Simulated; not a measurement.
Molecular dynamics of Ca4Mg3C8O24, charge -2

input.yaml

```yaml
crystal:
  lattice:
    - [-4.854464, -2.802726, 5.388687]
    - [4.854464, -2.802726, 5.388687]
    - [0.0, 5.605452, 5.388687]
  atoms:
    - { symbol: Ca, position: [0.0, 0.0, 0.0] }
    - { symbol: Mg, position: [0.5, 0.5, 0.5] }
    - { symbol: C, position: [0.2431, 0.2431, 0.2431] }
    - { symbol: C, position: [0.7569, 0.7569, 0.7569] }
    - { symbol: O, position: [0.6199, 0.38595, 0.72615] }
    - { symbol: O, position: [0.72615, 0.6199, 0.38595] }
    - { symbol: O, position: [0.38595, 0.72615, 0.6199] }
    - { symbol: O, position: [0.3801, 0.61405, 0.27385] }
    - { symbol: O, position: [0.27385, 0.3801, 0.61405] }
    - { symbol: O, position: [0.61405, 0.27385, 0.3801] }
    - { symbol: Ca, position: [0.5, 0.5, 0.0] }
    - { symbol: Mg, position: [0.0, 0.0, 0.5] }
    - { symbol: C, position: [0.7431, 0.7431, 0.2431] }
    - { symbol: C, position: [0.2569, 0.2569, 0.7569] }
    - { symbol: O, position: [0.1199, 0.88595, 0.72615] }
    - { symbol: O, position: [0.22615, 0.1199, 0.38595] }
    - { symbol: O, position: [0.88595, 0.22615, 0.6199] }
    - { symbol: O, position: [0.8801, 0.11405, 0.27385] }
    - { symbol: O, position: [0.77385, 0.8801, 0.61405] }
    - { symbol: O, position: [0.11405, 0.77385, 0.3801] }
    - { symbol: Ca, position: [0.5, 0.0, 0.5] }
    - { symbol: C, position: [0.7431, 0.2431, 0.7431] }
    - { symbol: C, position: [0.2569, 0.7569, 0.2569] }
    - { symbol: O, position: [0.1199, 0.38595, 0.22615] }
    - { symbol: O, position: [0.22615, 0.6199, 0.88595] }
    - { symbol: O, position: [0.88595, 0.72615, 0.1199] }
    - { symbol: O, position: [0.8801, 0.61405, 0.77385] }
    - { symbol: O, position: [0.77385, 0.3801, 0.11405] }
    - { symbol: O, position: [0.11405, 0.27385, 0.8801] }
    - { symbol: Ca, position: [0.0, 0.5, 0.5] }
    - { symbol: Mg, position: [0.5, 0.0, 0.0] }
    - { symbol: C, position: [0.2431, 0.7431, 0.7431] }
    - { symbol: C, position: [0.7569, 0.2569, 0.2569] }
    - { symbol: O, position: [0.6199, 0.88595, 0.22615] }
    - { symbol: O, position: [0.72615, 0.1199, 0.88595] }
    - { symbol: O, position: [0.38595, 0.22615, 0.1199] }
    - { symbol: O, position: [0.3801, 0.11405, 0.77385] }
    - { symbol: O, position: [0.27385, 0.8801, 0.11405] }
    - { symbol: O, position: [0.61405, 0.77385, 0.8801] }
total_charge: -2
basis:
  ecutwfc: 420.0
kpoints:
  mp_grid: { grid: [1, 1, 1] }
hamiltonian:
  xc: pbe
scf:
  occupations: { method: fermi_dirac, width: 0.05 }
  lower_state_search: "off"
  convergence: { dr2_threshold: 0.001 }
  max_iter: 99
md:
  timestep: 1
  n_steps: 200
  ensemble: nvt_langevin
  temperature: 1500.0
  initial_velocities: maxwell_boltzmann
  seed: 634999
  friction: 0.02
```

Command:

```bash
$ dft run input.yaml --threads 1 --pin off --max-ram 3072MiB --backend cpu --events-out ev --progress --plain --runs-dir out
```

It starts from an unrelaxed structure (largest force component 2.86 eV/Å).

Output, in part (step lines):

```
md step     0: t =     0.00 fs  T =  1461.5 K  F+E_penalty+E_count = -28673.10155445 eV  E_kin = 7.367820 eV  (6 SCF iters)
md step     1: t =     1.00 fs  T =  1512.3 K  F+E_penalty+E_count = -28673.14052987 eV  E_kin = 7.623627 eV  (4 SCF iters)
md step     2: t =     2.00 fs  T =  1446.6 K  F+E_penalty+E_count = -28672.88819404 eV  E_kin = 7.292408 eV  (4 SCF iters)
md step     3: t =     3.00 fs  T =  1352.4 K  F+E_penalty+E_count = -28672.36209691 eV  E_kin = 6.817724 eV  (5 SCF iters)
md step     4: t =     4.00 fs  T =  1207.3 K  F+E_penalty+E_count = -28671.65749168 eV  E_kin = 6.085989 eV  (4 SCF iters)
md step     5: t =     5.00 fs  T =  1064.7 K  F+E_penalty+E_count = -28670.91378093 eV  E_kin = 5.367451 eV  (2 SCF iters)
md step     6: t =     6.00 fs  T =   900.6 K  F+E_penalty+E_count = -28670.25252798 eV  E_kin = 4.539838 eV  (3 SCF iters)
md step     7: t =     7.00 fs  T =   872.4 K  F+E_penalty+E_count = -28669.74255296 eV  E_kin = 4.397879 eV  (2 SCF iters)
[... lines left out ...]
```

The steps, from the saved trajectory:

```tsv
time (fs)	T (K)	potential energy less start (eV)
0.0	1462	0.000
6.0	901	2.849
12.0	907	3.744
18.0	811	3.982
24.0	1190	3.479
30.0	1096	5.540
36.0	1279	5.161
42.0	1284	5.338
48.0	1398	5.210
54.0	1563	5.290
60.0	1363	6.135
66.0	1361	6.089
72.0	1377	4.846
78.0	1307	4.992
84.0	1213	5.601
90.0	1259	6.113
96.0	1477	5.396
102.0	1212	6.147
108.0	1333	6.516
114.0	1381	6.624
120.0	1352	7.461
126.0	1549	6.875
132.0	1834	6.125
138.0	1521	7.484
144.0	1371	7.492
150.0	1295	7.822
156.0	1337	8.022
162.0	1472	8.002
168.0	1262	8.546
174.0	1324	8.902
180.0	1283	8.602
186.0	1404	8.193
192.0	1493	8.410
198.0	1701	7.979
```

The run went to its last step. A run of 0.2 ps of so small a system gives no equilibrium averages. The SCF threshold is loose, so the forces are noisy. Limits of this set-up: coarse k mesh, charged cell in a uniform background, uncorrected.

Mean squared displacements from the first frame to the last, about the centre of mass: Ca 0.19 Å², Mg 0.08 Å², C 0.10 Å², O 0.33 Å².

Last frame:

```xyz
39
Lattice="-4.8545 -2.8027 5.3887 4.8545 -2.8027 5.3887 0.0000 5.6055 5.3887" Properties=species:S:1:pos:R:3
Ca 0.190 -0.487 0.124
Mg -0.192 -0.267 8.309
C -0.153 0.245 3.915
C -0.079 0.288 12.328
O -1.270 1.175 9.601
O -0.811 -1.892 9.556
O 1.501 0.231 9.241
O 1.050 -1.475 6.707
O 0.115 1.083 7.089
O -2.116 0.002 6.822
Ca -0.118 -2.729 5.284
Mg -0.427 2.633 2.836
C 0.130 -2.986 9.545
C -0.265 2.377 6.928
O 3.402 1.278 9.579
O -1.117 1.047 4.198
O -3.361 0.513 9.130
O -3.313 -1.748 6.213
O -0.097 -0.982 12.621
O 2.977 -0.463 7.065
Ca -3.116 1.548 5.588
C -2.497 1.353 9.377
C 2.437 -1.545 6.732
O 1.018 0.500 3.392
O 1.673 2.555 9.458
O -0.345 -4.102 9.795
O -1.046 1.085 12.259
O -1.384 -2.075 7.143
O 0.712 3.108 6.436
Ca 2.071 1.396 5.385
Mg -2.518 -1.610 2.905
C 2.111 1.385 9.512
C -2.257 -1.215 6.706
O 1.432 -2.677 9.162
O -2.918 2.513 9.563
O -0.556 -1.113 3.780
O -1.538 2.505 7.081
O 3.077 -2.717 6.826
O 1.111 0.785 12.135
```

The run took 11 min on 1 thread of Arm Neoverse V1, on a shared host, peak memory 0.55 GiB.
